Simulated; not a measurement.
**The tantalum atom (quartet): from Hartree-Fock to the top rungs, def2-SVP**

How much of the correlation energy of the tantalum atom (quartet) does each wave-function method recover here?

Program: an electronic-structure code, Gaussian basis. Level of theory: def2-SVP, core rule «outside noble gas», up to 4 orbitals frozen. These are calculated values, not measurements.

To be run: UHF; CCSD(T) on ROHF; CCSD(T) on UHF; CISD; CCSDT(Q) on ROHF; CCSDT(Q) on UHF; CISDTQ; CCSDTQ on ROHF; CCSDTQ on UHF; CASSCF and MRCISD+Q, 5 electrons in 6 orbitals; CASSCF and MRCISD+Q(relaxed), 5 electrons in 6 orbitals; CASSCF and NEVPT4(SD), 5 electrons in 6 orbitals; CASSCF and NEVPT2, 5 electrons in 6 orbitals; Full CI.

### Step 1. The atom

A free atom, in its lowest state of this spin that the program finds. No spin-orbit coupling is included. Elements past krypton take def2 core potentials.

1 atom, charge 0, spin multiplicity 4.

In the tables R marks a restricted open-shell determinant and U an unrestricted one; 'valence' is the active space of 5 electrons in 6 orbitals; energies count from the table's Hartree-Fock row.

### Step 2. UHF

Input file in.yaml:

```yaml
crystal:
  periodic: [false, false, false]
  atoms:
    - {symbol: Ta, position_ang: [0.000000, 0.000000, 0.000000]}
basis:
  gaussian: {orbitals: def2-SVP}
magnetization: {spin_polarized: true, initial_magnetization: 3}
hamiltonian: {xc: hf}
output: {orbitals: {seedname: orbitals}}
```

Launch:

```sh
$ dft run in.yaml --threads 1 --pin off --events-out ev --progress --plain --max-ram 2393MiB
```

Log:

```text
Functional definition: HF
  name "HF"
  cite "Fock, Z. Phys. 61, 126 (1930) doi:10.1007/BF01340294"
  parent pbe
  exchange = exact_x
  correlation = 0
199 factors; integrals over basis functions are off by at most 1.9e-4 eV
mean field evaluation 1: about -1530.8026 eV, gradient 6.8e0 eV
mean field evaluation 2: about -1530.8041 eV, gradient 6.9e0 eV
mean field evaluation 4: about -1531.4042 eV, gradient 6.8e-1 eV
mean field evaluation 8: about -1531.4225 eV, gradient 2.0e-2 eV
mean field evaluation 16: about -1531.6151 eV, gradient 4.9e-2 eV
mean field evaluation 32: about -1530.6110 eV, gradient 9.6e0 eV
mean field evaluation 64: about -1530.2129 eV, gradient 9.9e0 eV
mean field evaluation 96: about -1528.9293 eV, gradient 2.6e0 eV
mean field evaluation 128: about -1531.4432 eV, gradient 1.6e0 eV
mean field evaluation 160: about -1531.4573 eV, gradient 3.8e-1 eV
mean field evaluation 192: about -1531.4659 eV, gradient 4.8e-1 eV
mean field evaluation 224: about -1529.8087 eV, gradient 8.7e0 eV
mean field evaluation 256: about -1531.6088 eV, gradient 2.2e-1 eV
mean field evaluation 288: about -1531.4212 eV, gradient 1.3e-1 eV
mean field evaluation 320: about -1531.4202 eV, gradient 5.5e-1 eV
mean field evaluation 352: about -1531.5446 eV, gradient 3.7e-1 eV
mean field -1531.61482839 eV, -56.2858067774 hartree, gradient 1.8e-5 eV, S^2 3.774476; 4 other end points of the search recorded, 0 dependent functions left out
reference -1531.61482839 eV, -56.2858067774 hartree; 8, 5 occupied and 24, 27 virtual orbitals, 199 factors
Total energy: -1531.61482839 eV, -56.2858067774 hartree
```

Run time: 0.48 s. Hardware: 1 thread of Intel Xeon 6975P-C, shared host.

From the report: ⟨S²⟩ of the determinant 3.774 (pure quartet: 3.75).

### Step 3. CCSD(T) on ROHF

Input file in.yaml:

```yaml
crystal:
  periodic: [false, false, false]
  atoms:
    - {symbol: Ta, position_ang: [0.000000, 0.000000, 0.000000]}
basis:
  gaussian: {orbitals: def2-SVP}
magnetization: {spin_polarized: false, initial_magnetization: 3}
correlation: {method: ccsd_t, electrons: outside_noble_gas}
```

Same command.

Log (excerpt; [...] marks lines left out):

```text
Functional definition: HF
  name "HF"
  cite "Fock, Z. Phys. 61, 126 (1930) doi:10.1007/BF01340294"
  parent pbe
[...]
199 factors; integrals over basis functions are off by at most 1.9e-4 eV
[...]
mean field -1531.45117378 eV, -56.2797925816 hartree, gradient 3.8e-6 eV, S^2 3.750000; 22 other end points of the search recorded, 0 dependent functions left out
[...]
determinant -1531.45117378 eV, -56.2797925816 hartree, with singles and doubles -1533.19872073 eV, -56.3440137474 hartree
determinant -1531.27018590 eV, -56.2731413997 hartree, with singles and doubles -1533.09177394 eV, -56.3400835253 hartree
determinant -1530.67457551 eV, -56.2512531216 hartree, with singles and doubles -1532.65389355 eV, -56.3239917178 hartree
determinant -1529.01851041 eV, -56.1903938516 hartree, with singles and doubles -1530.69363605 eV, -56.2519535833 hartree
[...]
determinant -1528.41656811 eV, -56.1682728800 hartree, with singles and doubles -1530.19262694 eV, -56.2335418383 hartree
determinant -1531.45117378 eV, -56.2797925816 hartree, with singles and doubles -1533.19937438 eV, -56.3440377686 hartree
determinant -1531.27018590 eV, -56.2731413997 hartree, with singles and doubles -1533.09995244 eV, -56.3403840797 hartree
determinant -1530.67457551 eV, -56.2512531216 hartree, with singles and doubles -1532.70208909 eV, -56.3257628713 hartree
[...]
4 core orbitals not correlated: weight in the atoms' cores, before any rotation towards them, 1.000 or more for the frozen orbitals, at most 0.000 for the correlated occupied ones
reference -1531.45117378 eV, -56.2797925816 hartree; 4, 1 occupied and 24, 27 virtual orbitals, 199 factors
second order -1.38203692 eV of doubles, -0.02906239 eV of singles
cycle   1  -1.74819989 eV  change    7.1e-7 eV  update   1.1e-6
perturbative correction -0.06504323 eV, -0.0023902945 hartree
Total energy: -1533.26441689 eV, -56.3464280369 hartree
```

Wall time 2 s (1 thread of Intel Xeon 6975P-C, shared host).

From the report: correlation -1.8132 eV; T1 0.022; largest double amplitude 0.08.

### Step 4. CCSD(T) on UHF

Input file in.yaml:

```yaml
crystal:
  periodic: [false, false, false]
  atoms:
    - {symbol: Ta, position_ang: [0.000000, 0.000000, 0.000000]}
basis:
  gaussian: {orbitals: def2-SVP}
magnetization: {spin_polarized: true, initial_magnetization: 3}
correlation: {method: ccsd_t, electrons: outside_noble_gas}
```

Same command.

Log (excerpt; [...] marks lines left out):

```text
Functional definition: HF
  name "HF"
  cite "Fock, Z. Phys. 61, 126 (1930) doi:10.1007/BF01340294"
  parent pbe
[...]
199 factors; integrals over basis functions are off by at most 1.9e-4 eV
[...]
mean field -1531.61482839 eV, -56.2858067774 hartree, gradient 5.5e-6 eV, S^2 3.774476; 27 other end points of the search recorded, 0 dependent functions left out
determinant -1531.61482839 eV, -56.2858067774 hartree, with singles and doubles -1533.28980193 eV, -56.3473609199 hartree
determinant -1531.42251982 eV, -56.2787395680 hartree, with singles and doubles -1533.17633089 eV, -56.3431909359 hartree
determinant -1530.79075230 eV, -56.2555225399 hartree, with singles and doubles -1532.71641734 eV, -56.3262894249 hartree
determinant -1529.67464316 eV, -56.2145062854 hartree, with singles and doubles -1531.68188705 eV, -56.2882711377 hartree
[...]
determinant -1529.52336756 eV, -56.2089470098 hartree, with singles and doubles -1531.18932088 eV, -56.2701696650 hartree
determinant -1529.10126502 eV, -56.1934350274 hartree, with singles and doubles -1530.76207245 eV, -56.2544685746 hartree
determinant -1531.61482839 eV, -56.2858067774 hartree, with singles and doubles -1533.29068326 eV, -56.3473933080 hartree
determinant -1531.42251982 eV, -56.2787395680 hartree, with singles and doubles -1533.18390385 eV, -56.3434692373 hartree
4 core orbitals not correlated: weight in the atoms' cores, before any rotation towards them, 0.999 or more for the frozen orbitals, at most 0.000 for the correlated occupied ones
reference -1531.61482839 eV, -56.2858067774 hartree; 4, 1 occupied and 24, 27 virtual orbitals, 199 factors
second order -1.33297979 eV of doubles, -0.00000000 eV of singles
cycle   1  -1.67585439 eV  change    4.8e-7 eV  update   3.5e-6
perturbative correction -0.06092890 eV, -0.0022390957 hartree
Total energy: -1533.35161168 eV, -56.3496323862 hartree
```

Wall time 2.4 s (1 thread of Intel Xeon 6975P-C, shared host).

From the report: ⟨S²⟩ of the determinant 3.774 (pure quartet: 3.75); correlation -1.7368 eV; T1 0.019; largest double amplitude 0.08.

### Step 5. CISD

Input file in.yaml:

```yaml
crystal:
  periodic: [false, false, false]
  atoms:
    - {symbol: Ta, position_ang: [0.000000, 0.000000, 0.000000]}
basis:
  gaussian: {orbitals: def2-SVP}
magnetization: {spin_polarized: false, initial_magnetization: 3}
correlation: {active_space: {ras: {orbitals: [1, 3, 24], electrons: 5, max_holes: 2, max_particles: 2}, fixed_orbitals: true}}
```

Launched as before.

Log (excerpt; [...] marks lines left out):

```text
Functional definition: HF
  name "HF"
  cite "Fock, Z. Phys. 61, 126 (1930) doi:10.1007/BF01340294"
  parent pbe
[...]
199 factors; integrals over basis functions are off by at most 1.9e-4 eV
[...]
mean field -1531.45117378 eV, -56.2797925816 hartree, gradient 3.8e-6 eV, S^2 3.750000; 16 other end points of the search recorded, 0 dependent functions left out
reference -1531.45117378 eV, -56.2797925816 hartree; 8, 5 occupied and 24, 27 virtual orbitals, 199 factors
state -1533.18511507 eV, -56.3435137488 hartree
Total energy: -1533.18511507 eV, -56.3435137488 hartree
```

It took 0.81 s on 1 thread of Intel Xeon 6975P-C, shared host.

From the report: 4,543 determinants.

### Step 6. CCSDT(Q) on ROHF

Input file in.yaml:

```yaml
crystal:
  periodic: [false, false, false]
  atoms:
    - {symbol: Ta, position_ang: [0.000000, 0.000000, 0.000000]}
basis:
  gaussian: {orbitals: def2-SVP}
magnetization: {spin_polarized: false, initial_magnetization: 3}
correlation: {method: ccsdt_q, electrons: outside_noble_gas}
```

Same command.

Log (excerpt; [...] marks lines left out):

```text
Functional definition: HF
  name "HF"
  cite "Fock, Z. Phys. 61, 126 (1930) doi:10.1007/BF01340294"
  parent pbe
[...]
315 factors; integrals over basis functions are off by at most 2.2e-8 eV
[...]
mean field -1531.45117583 eV, -56.2797926567 hartree, gradient 4.0e-6 eV, S^2 3.750000; 22 other end points of the search recorded, 0 dependent functions left out
[...]
determinant -1531.45117583 eV, -56.2797926567 hartree, with singles and doubles -1533.19882912 eV, -56.3440177305 hartree
determinant -1531.27018776 eV, -56.2731414681 hartree, with singles and doubles -1533.09188087 eV, -56.3400874549 hartree
determinant -1530.67457682 eV, -56.2512531696 hartree, with singles and doubles -1532.65399376 eV, -56.3239954007 hartree
determinant -1529.01851155 eV, -56.1903938934 hartree, with singles and doubles -1530.69368295 eV, -56.2519553070 hartree
[...]
determinant -1528.41673610 eV, -56.1682790535 hartree, with singles and doubles -1530.19252478 eV, -56.2335380839 hartree
determinant -1531.45117583 eV, -56.2797926567 hartree, with singles and doubles -1533.19948094 eV, -56.3440416847 hartree
determinant -1531.27018776 eV, -56.2731414681 hartree, with singles and doubles -1533.10005832 eV, -56.3403879705 hartree
determinant -1530.67457682 eV, -56.2512531696 hartree, with singles and doubles -1532.70218622 eV, -56.3257664407 hartree
[...]
4 core orbitals not correlated: weight in the atoms' cores, before any rotation towards them, 1.000 or more for the frozen orbitals, at most 0.000 for the correlated occupied ones
reference -1531.45117583 eV, -56.2797926567 hartree; 4, 1 occupied and 24, 27 virtual orbitals, 315 factors
second order -1.38213834 eV of doubles, -0.02906249 eV of singles
cycle   1  -1.63198723 eV  change   -2.2e-1 eV  update   5.8e-2
[...]
cycle  18  -1.84734089 eV  change    9.2e-8 eV  update   3.2e-7
perturbative correction -0.00347783 eV, -0.0001278077 hartree
Total energy: -1533.30199454 eV, -56.3478089899 hartree
```

Wall time 3.2 s (1 thread of Intel Xeon 6975P-C, shared host).

From the report: correlation -1.8508 eV; T1 0.022; largest double amplitude 0.08.

### Step 7. CCSDT(Q) on UHF

Input file in.yaml:

```yaml
crystal:
  periodic: [false, false, false]
  atoms:
    - {symbol: Ta, position_ang: [0.000000, 0.000000, 0.000000]}
basis:
  gaussian: {orbitals: def2-SVP}
magnetization: {spin_polarized: true, initial_magnetization: 3}
correlation: {method: ccsdt_q, electrons: outside_noble_gas}
```

The command is unchanged.

Log (excerpt; [...] marks lines left out):

```text
Functional definition: HF
  name "HF"
  cite "Fock, Z. Phys. 61, 126 (1930) doi:10.1007/BF01340294"
  parent pbe
[...]
315 factors; integrals over basis functions are off by at most 2.2e-8 eV
[...]
mean field -1531.61483111 eV, -56.2858068775 hartree, gradient 5.5e-6 eV, S^2 3.774476; 25 other end points of the search recorded, 0 dependent functions left out
determinant -1531.61483111 eV, -56.2858068775 hartree, with singles and doubles -1533.28991089 eV, -56.3473649239 hartree
determinant -1531.42252225 eV, -56.2787396573 hartree, with singles and doubles -1533.17643720 eV, -56.3431948428 hartree
determinant -1530.79075379 eV, -56.2555225947 hartree, with singles and doubles -1532.71651742 eV, -56.3262931026 hartree
determinant -1529.67464544 eV, -56.2145063690 hartree, with singles and doubles -1531.68193887 eV, -56.2882730423 hartree
[...]
determinant -1529.53906310 eV, -56.2095238101 hartree, with singles and doubles -1531.42773676 eV, -56.2789312868 hartree
determinant -1529.10126689 eV, -56.1934350962 hartree, with singles and doubles -1530.76212264 eV, -56.2544704193 hartree
determinant -1531.61483111 eV, -56.2858068775 hartree, with singles and doubles -1533.29079165 eV, -56.3473972913 hartree
determinant -1531.42252225 eV, -56.2787396573 hartree, with singles and doubles -1533.18401041 eV, -56.3434731531 hartree
4 core orbitals not correlated: weight in the atoms' cores, before any rotation towards them, 0.999 or more for the frozen orbitals, at most 0.000 for the correlated occupied ones
reference -1531.61483111 eV, -56.2858068775 hartree; 4, 1 occupied and 24, 27 virtual orbitals, 315 factors
second order -1.33308193 eV of doubles, -0.00000000 eV of singles
cycle   1  -1.55112020 eV  change   -2.2e-1 eV  update   6.0e-2
[...]
cycle  17  -1.76926877 eV  change   -5.2e-7 eV  update   3.0e-7
perturbative correction -0.00314103 eV, -0.0001154309 hartree
Total energy: -1533.38724091 eV, -56.3509417364 hartree
```

It took 3.9 s on 1 thread of Intel Xeon 6975P-C, shared host.

From the report: ⟨S²⟩ of the determinant 3.774 (pure quartet: 3.75); correlation -1.7724 eV; T1 0.020; largest double amplitude 0.08.

### Step 8. CISDTQ

Input file in.yaml:

```yaml
crystal:
  periodic: [false, false, false]
  atoms:
    - {symbol: Ta, position_ang: [0.000000, 0.000000, 0.000000]}
basis:
  gaussian: {orbitals: def2-SVP}
magnetization: {spin_polarized: false, initial_magnetization: 3}
correlation: {active_space: {ras: {orbitals: [1, 3, 24], electrons: 5, max_holes: 4, max_particles: 4}, fixed_orbitals: true}}
```

The command is unchanged.

Log (excerpt; [...] marks lines left out):

```text
Functional definition: HF
  name "HF"
  cite "Fock, Z. Phys. 61, 126 (1930) doi:10.1007/BF01340294"
  parent pbe
[...]
199 factors; integrals over basis functions are off by at most 1.9e-4 eV
[...]
mean field -1531.45117378 eV, -56.2797925816 hartree, gradient 3.8e-6 eV, S^2 3.750000; 16 other end points of the search recorded, 0 dependent functions left out
reference -1531.45117378 eV, -56.2797925816 hartree; 8, 5 occupied and 24, 27 virtual orbitals, 199 factors
state -1533.30091102 eV, -56.3477691715 hartree
Total energy: -1533.30091102 eV, -56.3477691715 hartree
```

Run time: 14 s. Hardware: 1 thread of Intel Xeon 6975P-C, shared host.

From the report: 159,247 determinants.

### Step 9. CCSDTQ on ROHF

Input file in.yaml:

```yaml
crystal:
  periodic: [false, false, false]
  atoms:
    - {symbol: Ta, position_ang: [0.000000, 0.000000, 0.000000]}
basis:
  gaussian: {orbitals: def2-SVP}
magnetization: {spin_polarized: false, initial_magnetization: 3}
correlation: {method: ccsdtq, electrons: outside_noble_gas}
```

Launch:

```sh
$ dft run in.yaml --threads 2 --pin off --events-out ev --progress --plain --max-ram 4787MiB
```

Log (excerpt; [...] marks lines left out):

```text
Functional definition: HF
  name "HF"
  cite "Fock, Z. Phys. 61, 126 (1930) doi:10.1007/BF01340294"
  parent pbe
[...]
315 factors; integrals over basis functions are off by at most 2.2e-8 eV
[...]
mean field -1531.45117583 eV, -56.2797926567 hartree, gradient 4.0e-6 eV, S^2 3.750000; 22 other end points of the search recorded, 0 dependent functions left out
[...]
determinant -1531.45117583 eV, -56.2797926567 hartree, with singles and doubles -1533.19882906 eV, -56.3440177286 hartree
determinant -1531.27018776 eV, -56.2731414681 hartree, with singles and doubles -1533.09188098 eV, -56.3400874589 hartree
determinant -1530.67457682 eV, -56.2512531696 hartree, with singles and doubles -1532.65399377 eV, -56.3239954007 hartree
determinant -1529.01851155 eV, -56.1903938934 hartree, with singles and doubles -1530.69368278 eV, -56.2519553008 hartree
[...]
determinant -1528.41673610 eV, -56.1682790535 hartree, with singles and doubles -1530.19252495 eV, -56.2335380903 hartree
determinant -1531.45117583 eV, -56.2797926567 hartree, with singles and doubles -1533.19948095 eV, -56.3440416851 hartree
determinant -1531.27018776 eV, -56.2731414681 hartree, with singles and doubles -1533.10005783 eV, -56.3403879526 hartree
determinant -1530.67457682 eV, -56.2512531696 hartree, with singles and doubles -1532.70218729 eV, -56.3257664799 hartree
[...]
4 core orbitals not correlated: weight in the atoms' cores, before any rotation towards them, 1.000 or more for the frozen orbitals, at most 0.000 for the correlated occupied ones
reference -1531.45117583 eV, -56.2797926567 hartree; 4, 1 occupied and 24, 27 virtual orbitals, 315 factors
second order -1.38213834 eV of doubles, -0.02906249 eV of singles
cycle   1  -1.63198723 eV  change   -2.2e-1 eV  update   5.8e-2
[...]
cycle  20  -1.85225794 eV  change    8.2e-8 eV  update   4.8e-7
Total energy: -1533.30343377 eV, -56.3478618805 hartree
```

Run time: 9 s. Hardware: 2 threads of Intel Xeon 6975P-C, shared host.

From the report: correlation -1.8523 eV; T1 0.022; largest double amplitude 0.08.

### Step 10. CCSDTQ on UHF

Input file in.yaml:

```yaml
crystal:
  periodic: [false, false, false]
  atoms:
    - {symbol: Ta, position_ang: [0.000000, 0.000000, 0.000000]}
basis:
  gaussian: {orbitals: def2-SVP}
magnetization: {spin_polarized: true, initial_magnetization: 3}
correlation: {method: ccsdtq, electrons: outside_noble_gas}
```

Same command.

Log (excerpt; [...] marks lines left out):

```text
Functional definition: HF
  name "HF"
  cite "Fock, Z. Phys. 61, 126 (1930) doi:10.1007/BF01340294"
  parent pbe
[...]
315 factors; integrals over basis functions are off by at most 2.2e-8 eV
[...]
mean field -1531.61483111 eV, -56.2858068775 hartree, gradient 5.5e-6 eV, S^2 3.774476; 25 other end points of the search recorded, 0 dependent functions left out
determinant -1531.61483111 eV, -56.2858068775 hartree, with singles and doubles -1533.28991085 eV, -56.3473649225 hartree
determinant -1531.42252225 eV, -56.2787396573 hartree, with singles and doubles -1533.17643733 eV, -56.3431948475 hartree
determinant -1530.79075379 eV, -56.2555225947 hartree, with singles and doubles -1532.71651749 eV, -56.3262931051 hartree
determinant -1529.67464544 eV, -56.2145063690 hartree, with singles and doubles -1531.68194089 eV, -56.2882731165 hartree
[...]
determinant -1529.53906310 eV, -56.2095238101 hartree, with singles and doubles -1531.42770690 eV, -56.2789301895 hartree
determinant -1529.10126689 eV, -56.1934350962 hartree, with singles and doubles -1530.76212264 eV, -56.2544704191 hartree
determinant -1531.61483111 eV, -56.2858068775 hartree, with singles and doubles -1533.29079166 eV, -56.3473972915 hartree
determinant -1531.42252225 eV, -56.2787396573 hartree, with singles and doubles -1533.18401050 eV, -56.3434731566 hartree
4 core orbitals not correlated: weight in the atoms' cores, before any rotation towards them, 0.999 or more for the frozen orbitals, at most 0.000 for the correlated occupied ones
reference -1531.61483111 eV, -56.2858068775 hartree; 4, 1 occupied and 24, 27 virtual orbitals, 315 factors
second order -1.33308193 eV of doubles, -0.00000000 eV of singles
cycle   1  -1.55112020 eV  change   -2.2e-1 eV  update   6.0e-2
[...]
cycle  19  -1.77360720 eV  change    5.8e-7 eV  update   5.1e-7
Total energy: -1533.38843831 eV, -56.3509857401 hartree
```

Wall time 10 s (2 threads of Intel Xeon 6975P-C, shared host).

From the report: ⟨S²⟩ of the determinant 3.774 (pure quartet: 3.75); correlation -1.7736 eV; T1 0.020; largest double amplitude 0.08.

### Step 11. CASSCF and MRCISD+Q, 5 electrons in 6 orbitals

Input file in.yaml:

```yaml
crystal:
  periodic: [false, false, false]
  atoms:
    - {symbol: Ta, position_ang: [0.000000, 0.000000, 0.000000]}
basis:
  gaussian: {orbitals: def2-SVP}
magnetization: {spin_polarized: false, initial_magnetization: 3}
correlation: {method: fic_mrcisd_q, electrons: outside_noble_gas, active_space: {window: {electrons: 5, orbitals: 6}, shells: [{species: Ta, l: s, shell: 6}, {species: Ta, l: d, shell: 5}]}}
```

Launch:

```sh
$ dft run in.yaml --threads 1 --pin off --events-out ev --progress --plain --max-ram 2393MiB
```

Log (excerpt; [...] marks lines left out):

```text
Functional definition: HF
  name "HF"
  cite "Fock, Z. Phys. 61, 126 (1930) doi:10.1007/BF01340294"
  parent pbe
[...]
315 factors; integrals over basis functions are off by at most 2.2e-8 eV
[...]
mean field -1531.45117583 eV, -56.2797926567 hartree, gradient 4.1e-6 eV, S^2 3.750000; 16 other end points of the search recorded, 0 dependent functions left out
reference -1531.45117583 eV, -56.2797926567 hartree; 8, 5 occupied and 24, 27 virtual orbitals, 315 factors
state -1531.67240391 eV, -56.2879226389 hartree
contracted CI cycle   1: correlation 0.00000000 eV, 0.0000000000 hartree, residual 7.77e0 eV
contracted CI cycle   2: correlation -1.47836108 eV, -0.0543287678 hartree, residual 1.18e0 eV
contracted CI cycle   3: correlation -1.54478118 eV, -0.0567696613 hartree, residual 4.26e-1 eV
contracted CI cycle   4: correlation -1.55310063 eV, -0.0570753956 hartree, residual 1.21e-1 eV
contracted CI cycle   5: correlation -1.55379020 eV, -0.0571007368 hartree, residual 4.39e-2 eV
contracted CI cycle   6: correlation -1.55385327 eV, -0.0571030546 hartree, residual 1.33e-2 eV
contracted CI cycle   7: correlation -1.55385948 eV, -0.0571032828 hartree, residual 4.16e-3 eV
contracted CI cycle   8: correlation -1.55386010 eV, -0.0571033053 hartree, residual 9.49e-4 eV
contracted CI cycle   9: correlation -1.55386013 eV, -0.0571033066 hartree, residual 2.87e-4 eV
state -1531.67240391 eV, -56.2879226389 hartree; corrected -1533.32334255 eV, -56.3485935150 hartree
Total energy: -1533.32334255 eV, -56.3485935150 hartree
Checks for a lower state left out: starts, orbital_swaps
```

Wall time 1.1 s (1 thread of Intel Xeon 6975P-C, shared host).

From the report: 23 determinants; active occupations 1.93, 1.00, 1.00, 1.00, 0.04, 0.04.

[end of part 1 of 2]
